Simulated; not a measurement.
# BN: interstitial Li

Aim: put interstitial Li into a supercell of BN (P6_3mc host), relax it, and see where its spin, its levels and any extra charge sit.

Computed with an electronic-structure code (DFT PBE, scalar-relativistic, plane waves, PAW, unless a step's input says otherwise).

## (1) The system as given

The structure is hexagonal, space group P6_3mc (No. 186). The conventional cell has a = 2.554 Å, b = 2.554 Å, c = 4.227 Å, α = 90.00°, β = 90.00°, γ = 120.00°. B (site symmetry 3m) is surrounded by 4 N at 1.57 to 1.58 Å. N (site symmetry 3m) is surrounded by 4 B at 1.57 to 1.58 Å.

Structure file:

```cif
data_structure
_symmetry_space_group_name_H-M 'P 1'
_symmetry_Int_Tables_number 1
_cell_length_a 6.1183
_cell_length_b 6.1183
_cell_length_c 8.7504
_cell_angle_alpha 109.494
_cell_angle_beta 109.494
_cell_angle_gamma 92.605
_cell_volume 286.52
loop_
_atom_site_label
_atom_site_type_symbol
_atom_site_fract_x
_atom_site_fract_y
_atom_site_fract_z
_atom_site_occupancy
B1 B 0.66680 0.33347 0.00000 1
B2 B 0.16680 0.83347 0.00000 1
B3 B 0.83347 0.00014 0.83333 1
B4 B 0.33347 0.50014 0.83333 1
B5 B 0.00014 0.66680 0.66667 1
B6 B 0.50014 0.16680 0.66667 1
B7 B 0.16681 0.33347 0.50000 1
B8 B 0.66680 0.83347 0.50000 1
B9 B 0.33347 0.00014 0.33333 1
B10 B 0.83347 0.50014 0.33333 1
B11 B 0.50014 0.66680 0.16667 1
B12 B 0.00014 0.16680 0.16667 1
B13 B 0.58347 0.91680 0.00000 1
B14 B 0.08347 0.41680 0.00000 1
B15 B 0.75014 0.58347 0.83333 1
B16 B 0.25014 0.08347 0.83333 1
B17 B 0.91680 0.25014 0.66667 1
B18 B 0.41680 0.75014 0.66667 1
B19 B 0.08347 0.91680 0.50000 1
B20 B 0.58347 0.41680 0.50000 1
B21 B 0.25014 0.58347 0.33333 1
B22 B 0.75014 0.08347 0.33333 1
B23 B 0.41680 0.25014 0.16667 1
B24 B 0.91680 0.75014 0.16667 1
N1 N 0.85403 0.52070 0.00000 1
N2 N 0.35403 0.02070 0.00000 1
N3 N 0.02070 0.18736 0.83333 1
N4 N 0.52070 0.68736 0.83333 1
N5 N 0.18736 0.85403 0.66667 1
N6 N 0.68736 0.35403 0.66667 1
N7 N 0.35403 0.52070 0.50000 1
N8 N 0.85403 0.02070 0.50000 1
N9 N 0.52070 0.18736 0.33333 1
N10 N 0.02070 0.68736 0.33333 1
N11 N 0.68736 0.85403 0.16667 1
N12 N 0.18736 0.35403 0.16667 1
N13 N 0.77070 0.10403 0.00000 1
N14 N 0.27070 0.60403 0.00000 1
N15 N 0.93736 0.77070 0.83333 1
N16 N 0.43736 0.27070 0.83333 1
N17 N 0.10403 0.43736 0.66667 1
N18 N 0.60403 0.93736 0.66667 1
N19 N 0.27070 0.10403 0.50000 1
N20 N 0.77070 0.60403 0.50000 1
N21 N 0.43736 0.77070 0.33333 1
N22 N 0.93736 0.27070 0.33333 1
N23 N 0.60403 0.43736 0.16667 1
N24 N 0.10403 0.93736 0.16667 1
```

The runs take a perfect supercell of 48 atoms; the defect goes to fractional position (0.500, 0.000, 0.167).

## (2) The perfect supercell

Contents of input.yaml:

```yaml
crystal:
  lattice:
    - [-3.830909, 2.211777, -4.226855]
    - [3.830909, -2.211777, -4.226855]
    - [-3.830909, -6.63533, 4.226855]
  atoms:
    - { symbol: B, position: [0.666805, 0.333471, 0.0] }
    - { symbol: B, position: [0.166805, 0.833471, 0.0] }
    - { symbol: B, position: [0.833472, 0.000138, 0.833333] }
    - { symbol: B, position: [0.333472, 0.500138, 0.833333] }
    - { symbol: B, position: [0.000138, 0.666804, 0.666667] }
    - { symbol: B, position: [0.500138, 0.166804, 0.666667] }
    - { symbol: B, position: [0.166805, 0.333471, 0.5] }
    - { symbol: B, position: [0.666805, 0.833471, 0.5] }
    - { symbol: B, position: [0.333472, 0.000138, 0.333333] }
    - { symbol: B, position: [0.833472, 0.500138, 0.333333] }
    - { symbol: B, position: [0.500138, 0.666804, 0.166667] }
    - { symbol: B, position: [0.000138, 0.166804, 0.166667] }
    - { symbol: B, position: [0.583471, 0.916805, 0.0] }
    - { symbol: B, position: [0.083471, 0.416805, 0.0] }
    - { symbol: B, position: [0.750138, 0.583472, 0.833333] }
    - { symbol: B, position: [0.250138, 0.083472, 0.833333] }
    - { symbol: B, position: [0.916804, 0.250138, 0.666667] }
    - { symbol: B, position: [0.416804, 0.750138, 0.666667] }
    - { symbol: B, position: [0.083471, 0.916805, 0.5] }
    - { symbol: B, position: [0.583471, 0.416805, 0.5] }
    - { symbol: B, position: [0.250138, 0.583472, 0.333333] }
    - { symbol: B, position: [0.750138, 0.083472, 0.333333] }
    - { symbol: B, position: [0.416804, 0.250138, 0.166667] }
    - { symbol: B, position: [0.916804, 0.750138, 0.166667] }
    - { symbol: "N", position: [0.854029, 0.520695, 0.0] }
    - { symbol: "N", position: [0.354029, 0.020695, 0.0] }
    - { symbol: "N", position: [0.020696, 0.187362, 0.833333] }
    - { symbol: "N", position: [0.520696, 0.687362, 0.833333] }
    - { symbol: "N", position: [0.187362, 0.854028, 0.666667] }
    - { symbol: "N", position: [0.687362, 0.354028, 0.666667] }
    - { symbol: "N", position: [0.354029, 0.520695, 0.5] }
    - { symbol: "N", position: [0.854029, 0.020695, 0.5] }
    - { symbol: "N", position: [0.520696, 0.187362, 0.333333] }
    - { symbol: "N", position: [0.020696, 0.687362, 0.333333] }
    - { symbol: "N", position: [0.687362, 0.854028, 0.166667] }
    - { symbol: "N", position: [0.187362, 0.354028, 0.166667] }
    - { symbol: "N", position: [0.770695, 0.104029, 0.0] }
    - { symbol: "N", position: [0.270695, 0.604029, 0.0] }
    - { symbol: "N", position: [0.937362, 0.770696, 0.833333] }
    - { symbol: "N", position: [0.437362, 0.270696, 0.833333] }
    - { symbol: "N", position: [0.104028, 0.437362, 0.666667] }
    - { symbol: "N", position: [0.604028, 0.937362, 0.666667] }
    - { symbol: "N", position: [0.270695, 0.104029, 0.5] }
    - { symbol: "N", position: [0.770695, 0.604029, 0.5] }
    - { symbol: "N", position: [0.437362, 0.770696, 0.333333] }
    - { symbol: "N", position: [0.937362, 0.270696, 0.333333] }
    - { symbol: "N", position: [0.604028, 0.437362, 0.166667] }
    - { symbol: "N", position: [0.104028, 0.937362, 0.166667] }
basis:
  ecutwfc: 420
  fft_grid_basis: typed
kpoints:
  mp_grid: { grid: [2, 2, 2] }
hamiltonian:
  xc: pbe
  pseudopotentials: { kind: paw }
scf:
  occupations: { method: gaussian, width: 0.05 }
output:
  forces: true
  stress: false
  eigenvalues: true
  bader: false
  write_density: true
  volumetric_format: npy
```

Launch:

```sh
$ dft run input.yaml --threads 4 --pin off --max-ram 10240MiB --backend cpu --events-out ev --progress --plain --runs-dir out
```

The log of the run, shortened:

```text
Warning: the atoms were moved onto the symmetric positions of the space group found under crystal.symmetry.tolerance 1.0e-5 (fractional; no operation is sought that the atoms, as they stand in a round, miss by more than twice it, and no atom is moved by as much as it), and the run uses [...]
Warning: RAYON_NUM_THREADS=4 ignored (pool sized by the plan → 4); use --threads N
[...]
Pseudopotentials: kind: paw
Pseudopotential: B, paw, valence charge 3, recommended cutoff 420 eV (normal), B.paw
Pseudopotential: N, paw, valence charge 5, recommended cutoff 420 eV (normal), N.paw
Functional definition: PBE
[...]
Crystal: 48 atoms, lattice volume = 286.517 Å³
Basis set: ecut = 420 eV, 5613 PW (Γ), exchange–correlation on 90×90×120 points (8 copies of the dense FFT grid, shifted against one another)
[...]
SCF iter   1: F=—  HF=-13013.786886 eV  |F-HF|=—  |Δ(HF+E_count)|=         —  Δρ=2.78e-3  dr2=1.16e-2  ethr=1.77e-3  ⟨swp⟩=6.0  Hψ=2978  notcnv=0  defer=90
[...]
SCF iter   6: F=-13013.790987 eV  HF=-13013.790987 eV  |F-HF|=2.12e-9  |Δ(HF+E_count)|=   4.76e-8  Δρ=9.18e-7  dr2=1.62e-9  ethr=2.33e-11  ⟨swp⟩=8.0  Hψ=2033  notcnv=0
[...]
SCF converged after 6 iterations
Free energy (F): -13013.790987 eV
[...]
E sigma→0 (E₀):  -13013.790987 eV
Fermi energy:    13.774957 eV
[...]
--- Forces (eV/Å), atoms counted from 1 ---
  atom   1  B     -0.00120093     0.00069336     0.01582908
  atom   2  B     -0.00120093     0.00069336     0.01582908
  atom   3  B     -0.00120093     0.00069336     0.01582908
  atom   4  B     -0.00120093     0.00069336     0.01582908
  atom   5  B     -0.00120093     0.00069336     0.01582908
  atom   6  B     -0.00120093     0.00069336     0.01582908
  atom   7  B     -0.00120093     0.00069336     0.01582908
  atom   8  B     -0.00120093     0.00069336     0.01582908
[...]
--- Band table (eV; the first three rows and the last of 5) ---
[...]
```

Wall time 6.2 s (4 threads of Arm Neoverse N1, shared host); peak memory 1.1 GiB.

## (3) Relaxing the defect cell

Atoms within 3.2 Å of the site are nudged at random by about 0.03 Å, and the nearest get small starting moments, so that symmetry and spin can break.

Contents of input.yaml:

```yaml
crystal:
  lattice:
    - [-3.830909, 2.211777, -4.226855]
    - [3.830909, -2.211777, -4.226855]
    - [-3.830909, -6.63533, 4.226855]
  atoms:
    - { symbol: B, position: [0.6663771181, 0.3352262714, 0.0031277324] }
    - { symbol: B, position: [0.1635434011, 0.8294661194, 0.0032437485] }
    - { symbol: B, position: [0.833472, 0.000138, 0.833333] }
    - { symbol: B, position: [0.333472, 0.500138, 0.833333] }
    - { symbol: B, position: [0.000138, 0.666804, 0.666667] }
    - { symbol: B, position: [0.500138, 0.166804, 0.666667] }
    - { symbol: B, position: [0.166805, 0.333471, 0.5] }
    - { symbol: B, position: [0.666805, 0.833471, 0.5] }
    - { symbol: B, position: [0.3361014316, 0.0029652753, 0.3311472863] }
    - { symbol: B, position: [0.833472, 0.500138, 0.333333] }
    - { symbol: B, position: [0.4981713469, 0.660851151, 0.1693142153] }
    - { symbol: B, position: [0.000138, 0.166804, 0.166667] }
    - { symbol: B, position: [0.5868022671, 0.9098630381, -0.0047913434] }
    - { symbol: B, position: [0.083471, 0.416805, 0.0] }
    - { symbol: B, position: [0.750138, 0.583472, 0.833333] }
    - { symbol: B, position: [0.2479908396, 0.0767560212, 0.8332636191] }
    - { symbol: B, position: [0.916804, 0.250138, 0.666667] }
    - { symbol: B, position: [0.416804, 0.750138, 0.666667] }
    - { symbol: B, position: [0.083471, 0.916805, 0.5] }
    - { symbol: B, position: [0.5900302785, 0.4154898703, 0.4993345729] }
    - { symbol: B, position: [0.250138, 0.583472, 0.333333] }
    - { symbol: B, position: [0.749514027, 0.0884168745, 0.3387614447] }
    - { symbol: B, position: [0.4234950191, 0.2593416418, 0.171161729] }
    - { symbol: B, position: [0.9122974669, 0.7533712517, 0.1714319485] }
    - { symbol: "N", position: [0.854029, 0.520695, 0.0] }
    - { symbol: "N", position: [0.3527757936, 0.0176284603, 0.0014177597], spin: 0.5 }
    - { symbol: "N", position: [0.020696, 0.187362, 0.833333] }
    - { symbol: "N", position: [0.5149381046, 0.6924466814, 0.8289101672] }
    - { symbol: "N", position: [0.187362, 0.854028, 0.666667] }
    - { symbol: "N", position: [0.687362, 0.354028, 0.666667] }
    - { symbol: "N", position: [0.354029, 0.520695, 0.5] }
    - { symbol: "N", position: [0.8589994905, 0.0219122936, 0.4985906125] }
    - { symbol: "N", position: [0.527597816, 0.1806128699, 0.3317608332], spin: 0.5 }
    - { symbol: "N", position: [0.020696, 0.687362, 0.333333] }
    - { symbol: "N", position: [0.6888335341, 0.8526260749, 0.1621065337], spin: 0.5 }
    - { symbol: "N", position: [0.1797375997, 0.3533700888, 0.1648063164] }
    - { symbol: "N", position: [0.7703675481, 0.1051780222, 0.004824522] }
    - { symbol: "N", position: [0.2676246731, 0.6086171347, 0.0031335689] }
    - { symbol: "N", position: [0.937362, 0.770696, 0.833333] }
    - { symbol: "N", position: [0.437362, 0.270696, 0.833333] }
    - { symbol: "N", position: [0.104028, 0.437362, 0.666667] }
    - { symbol: "N", position: [0.604028, 0.937362, 0.666667] }
    - { symbol: "N", position: [0.270695, 0.104029, 0.5] }
    - { symbol: "N", position: [0.770695, 0.604029, 0.5] }
    - { symbol: "N", position: [0.4299470134, 0.7671987599, 0.3244586244] }
    - { symbol: "N", position: [0.9319314536, 0.2649786499, 0.3311021822] }
    - { symbol: "N", position: [0.597883497, 0.4384778734, 0.1675425] }
    - { symbol: "N", position: [0.1025048597, 0.9250147072, 0.1642387981] }
    - { symbol: Li, position: [0.5047552207, 0.0057325758, 0.1731114769], spin: 0.5 }
magnetization:
  spin_polarized: true
basis:
  ecutwfc: 420
  fft_grid_basis: typed
kpoints:
  mp_grid: { grid: [2, 2, 2] }
hamiltonian:
  xc: pbe
  pseudopotentials: { kind: paw }
scf:
  occupations: { method: gaussian, width: 0.05 }
output:
  forces: true
  stress: false
  eigenvalues: false
  bader: false
  write_density: false
  volumetric_format: npy
  populations: true
relax:
  adjacent_minimum: "off"
  max_steps: 30
  f_tol: 0.05
```

Launch:

```sh
$ dft run input.yaml --threads 4 --pin off --max-ram 10240MiB --backend cpu --events-out ev --progress --plain --runs-dir out
```

The log of the run:

```text
settings of this run that can trade accuracy for cost: output.eigenvalues: false. Do not mix this run's numbers with those of runs without the same settings; the input reference describes each key
Warning: RAYON_NUM_THREADS=4 ignored (pool sized by the plan → 4); use --threads N
Engine: dft, aarch64-unknown-linux-gnu
[... 3 set-up lines as earlier in the session ...]
Pseudopotential: Li, paw, valence charge 3, recommended cutoff 420 eV (normal), Li.paw
[... 1 set-up line as earlier in the session ...]
  parameter kappa = 0.804
  parameter beta = 0.06672455060314922
  exchange = pbe_x(kappa = kappa, mu = beta*pi^2/3)
  correlation = pbe_c(beta = beta)
Crystal: 49 atoms, lattice volume = 286.517 Å³
Basis set: ecut = 420 eV, 5613 PW (Γ), exchange–correlation on 90×90×120 points (8 copies of the dense FFT grid, shifted against one another)
Bands: 148, of which v1, the nominal top of the filled ones, is band 98 counted from 1 (97 counted from 0)
Symmetry: 1 space group operations
Space group: P1 (ITA 1), of the structure as read, at distance tolerance 6.6e-5 Å
Magnetic group: BNS 1.1 (UNI 1), of the structure as read, at distance tolerance 6.6e-5 Å
k-points: 8
Non-local potential: B, projectors of the file, l = 0: 2, l = 1: 2, l = 2: 1
Non-local potential: N, projectors of the file, l = 0: 2, l = 1: 2, l = 2: 1
Non-local potential: Li, projectors of the file, l = 0: 3, l = 1: 2, l = 2: 1
PAW form: soft (Blöchl's): semilocal exchange-correlation on the pseudo side does not see the compensation charge
PAW one-centre angular grid: B, 110 points (default); XC on 64 Gauss nodes
PAW one-centre angular grid: N, 110 points (default); XC on 64 Gauss nodes
PAW one-centre angular grid: Li, 110 points (default); XC on 64 Gauss nodes
Initial density: superposition of atomic densities (chi_scale 0.1, normalization cell, long waves kept (reshape's long-wave potential 0.15 eV rms))
Starting moments: Σ|m| = 2 μB on 4 of 49 sites
Initial wavefunctions: pseudopotential atomic-orbital guess
Functional: x = pbe(κ = 0.804, μ = 0.2195149727645171), c = pbe(β = 0.06672455060314922)
SCF iter   1: F=—  HF=-13226.428954 eV  |F-HF|=—  |Δ(HF+E_count)|=         —  Δρ=7.87e-2 (↑7.06e-2 ↓7.87e-2)  dr2=5.79e1  dr2_m=7.76e-1  M=0.497 μB ∫|m|=0.605 μB  β_m=0.30  ethr=3.10e-3  ⟨swp⟩=5.8  Hψ=9724  notcnv=0  defer=405
preconditioner: auto → Resta (q_TF=auto, 2.559 Å⁻¹)  ε∞=3.9  [insulator: Δε(μ)=0.181 eV  Ē_g=17.928 eV  σ=0.050 eV  W_gap=0.99  n_scr=78 (ndim 8)  ℏωp=30.5 eV  f_vac=0.000  D(μ)=0.20/eV (n_scr^D=0)  ε∞_Penn≈3.9]
spin=Collinear: Resta preconditioning applied to the charge; magnetization (m = ρ↑ − ρ↓) channel mixes plain (no charge-response kernel on spin).
SCF iter   2: F=—  HF=-13213.781338 eV  |F-HF|=—  |Δ(HF+E_count)|=    1.26e1  Δρ=4.93e-2 (↑4.43e-2 ↓4.93e-2)  dr2=2.16e1  dr2_m=4.01e-1  M=0.497 μB ∫|m|=0.573 μB  β_m=0.30  ethr=3.10e-3  ⟨swp⟩=2.8  Hψ=4267  notcnv=0  defer=694
SCF iter   3: F=—  HF=-13207.958087 eV  |F-HF|=—  |Δ(HF+E_count)|=    5.82e0  Δρ=2.21e-2 (↑2.21e-2 ↓2.14e-2)  dr2=2.63e0  dr2_m=2.28e-1  M=0.250 μB ∫|m|=0.344 μB  β_m=0.30  ethr=3.10e-3  ⟨swp⟩=3.6  Hψ=3816  notcnv=0  defer=691
SCF iter   4: F=—  HF=-13207.490240 eV  |F-HF|=—  |Δ(HF+E_count)|=   4.68e-1  Δρ=7.81e-3 (↑7.81e-3 ↓7.81e-3)  dr2=1.44e-1  dr2_m=1.21e-1  M=0.207 μB ∫|m|=0.275 μB  β_m=0.30  ethr=1.35e-3  ⟨swp⟩=3.2  Hψ=4118  notcnv=0  defer=684
SCF iter   5: F=—  HF=-13207.539683 eV  |F-HF|=—  |Δ(HF+E_count)|=   4.94e-2  Δρ=5.34e-3 (↑5.29e-3 ↓5.34e-3)  dr2=3.74e-2  dr2_m=6.32e-2  M=0.209 μB ∫|m|=0.260 μB  β_m=0.30  ethr=7.37e-5  ⟨swp⟩=2.1  Hψ=2410  notcnv=0  defer=684
SCF iter   6: F=—  HF=-13207.567986 eV  |F-HF|=—  |Δ(HF+E_count)|=   2.83e-2  Δρ=3.60e-3 (↑3.59e-3 ↓3.60e-3)  dr2=3.56e-3  dr2_m=3.23e-2  M=0.241 μB ∫|m|=0.277 μB  β_m=0.30  ethr=1.92e-5  ⟨swp⟩=2.0  Hψ=3741  notcnv=0  defer=684
[... 114 lines left out ...]
    - { symbol: B, position: [0.5866672500166605, 0.42251604230034734, 0.5025318515846295] }
    - { symbol: B, position: [0.2526617244997746, 0.5855571970633969, 0.33455086572963894] }
    - { symbol: B, position: [0.7624500033052308, 0.08932468135308858, 0.3393778130977938] }
    - { symbol: B, position: [0.4165557255292165, 0.2585909414789894, 0.16677702973843878] }
    - { symbol: B, position: [0.921232227135484, 0.7499744972235043, 0.166776713733713] }
    - { symbol: N, position: [0.8545718666434365, 0.5201678845171458, -0.0004124443941789513] }
    - { symbol: N, position: [0.35012985081897563, 0.021021379082308556, -0.004445660900646284] }
    - { symbol: N, position: [0.020609540966866957, 0.18820219363600332, 0.8329143183265665] }
    - { symbol: N, position: [0.5206265727352106, 0.686969006569874, 0.8321664019178617] }
    - { symbol: N, position: [0.18709007799939445, 0.8542252121003173, 0.6665415825135128] }
    - { symbol: N, position: [0.6873238638042278, 0.3544570254390001, 0.6670080720370959] }
    - { symbol: N, position: [0.3544642700696139, 0.5220746564192028, 0.5006388146269991] }
    - { symbol: N, position: [0.8552294595404614, 0.021581534446922512, 0.501385163719964] }
    - { symbol: N, position: [0.5213437021724816, 0.19224920385979863, 0.3379998085900793] }
    - { symbol: N, position: [0.021751984797067303, 0.6873573665028933, 0.333958919417216] }
    - { symbol: N, position: [0.6931940052048208, 0.8501240777521621, 0.16677095668350198] }
    - { symbol: N, position: [0.18743582676680684, 0.3550689625651646, 0.16677438830355015] }
    - { symbol: N, position: [0.7716817318472491, 0.1036303982508841, -0.0008719516529413496] }
    - { symbol: N, position: [0.27084635751564445, 0.6030166555318397, -0.0007923193471936624] }
    - { symbol: N, position: [0.9322346961487744, 0.7692715249807478, 0.8295090798131337] }
    - { symbol: N, position: [0.43813185164863744, 0.27147429789055444, 0.8336832676400054] }
    - { symbol: N, position: [0.10398483787109054, 0.43865074739367416, 0.6671031355549318] }
    - { symbol: N, position: [0.603657177275988, 0.9383232134170201, 0.6664463283546698] }
    - { symbol: N, position: [0.2695043914065381, 0.10653443516715874, 0.5040429121324341] }
    - { symbol: N, position: [0.7712268564006064, 0.6045615419579451, 0.499869270182367] }
    - { symbol: N, position: [0.4384110825440303, 0.7705830936973646, 0.3343326677142359] }
    - { symbol: N, position: [0.9393294518477118, 0.2712744527601245, 0.33442148065205546] }
    - { symbol: N, position: [0.6064553824481302, 0.4328173129952097, 0.16677415234209303] }
    - { symbol: N, position: [0.10385492717343003, 0.938211780361788, 0.16677174425401248] }
    - { symbol: Li, position: [0.4265749056694125, -0.07392257916881205, 0.16678063613193309] }
--- Löwdin populations: 49 sites ---
  site symbol       q [e]    m [muB]
     0      B      2.6871    -0.0000
     1      B      2.7668    -0.0000
     2      B      2.6866    -0.0000
     3      B      2.6884    -0.0000
     4      B      2.6874    -0.0000
     5      B      2.6874    -0.0000
     6      B      2.6866    -0.0000
     7      B      2.6884    -0.0000
     8      B      2.7668    -0.0000
     9      B      2.6871    -0.0000
    10      B      2.7657     0.0000
    11      B      2.6882     0.0000
    12      B      2.7249     0.0000
    13      B      2.6889    -0.0000
    14      B      2.6847    -0.0000
    15      B      2.6868    -0.0000
    16      B      2.6879    -0.0000
    17      B      2.6879    -0.0000
    18      B      2.6847    -0.0000
    19      B      2.6869    -0.0000
    20      B      2.6889    -0.0000
    21      B      2.7249    -0.0000
    22      B      2.7230     0.0000
    23      B      2.6863     0.0000
    24      N      5.2886    -0.0000
    25      N      5.3515    -0.0000
    26      N      5.2856    -0.0000
    27      N      5.2839    -0.0000
    28      N      5.2869     0.0000
    29      N      5.2869     0.0000
    30      N      5.2856     0.0000
    31      N      5.2839    -0.0000
    32      N      5.3515    -0.0000
    33      N      5.2886    -0.0000
    34      N      5.3518    -0.0000
    35      N      5.2851    -0.0000
    36      N      5.2837    -0.0000
    37      N      5.3149    -0.0000
    38      N      5.2802    -0.0000
    39      N      5.2865    -0.0000
    40      N      5.2870     0.0000
    41      N      5.2870     0.0000
    42      N      5.2801    -0.0000
    43      N      5.2865    -0.0000
    44      N      5.3149    -0.0000
    45      N      5.2837    -0.0000
    46      N      5.2776    -0.0000
    47      N      5.3140    -0.0000
    48     Li      2.1351    -0.0000
  spilling = 0.004598 (of n_electrons = 195.000000)
settings of this run that can trade accuracy for cost: output.eigenvalues: false. Do not mix this run's numbers with those of runs without the same settings; the input reference describes each key
```

It took 2.7 min on 4 threads of Arm Neoverse N1, shared host; peak memory 1.5 GiB.

| step | energy from step 1 (eV) | largest force component (eV/Å) |
| --- | --- | --- |
| 1 | 0.000 | 8.875 |
| 2 | -1.743 | 4.515 |
| 3 | -2.952 | 2.556 |
| 4 | -3.409 | 1.277 |
| 5 | -3.584 | 0.268 |
| 6 | -3.599 | 0.175 |
| 7 | -3.602 | 0.057 |
| 8 | -3.602 | 0.016 |

(Continued in part 2 of 3.)
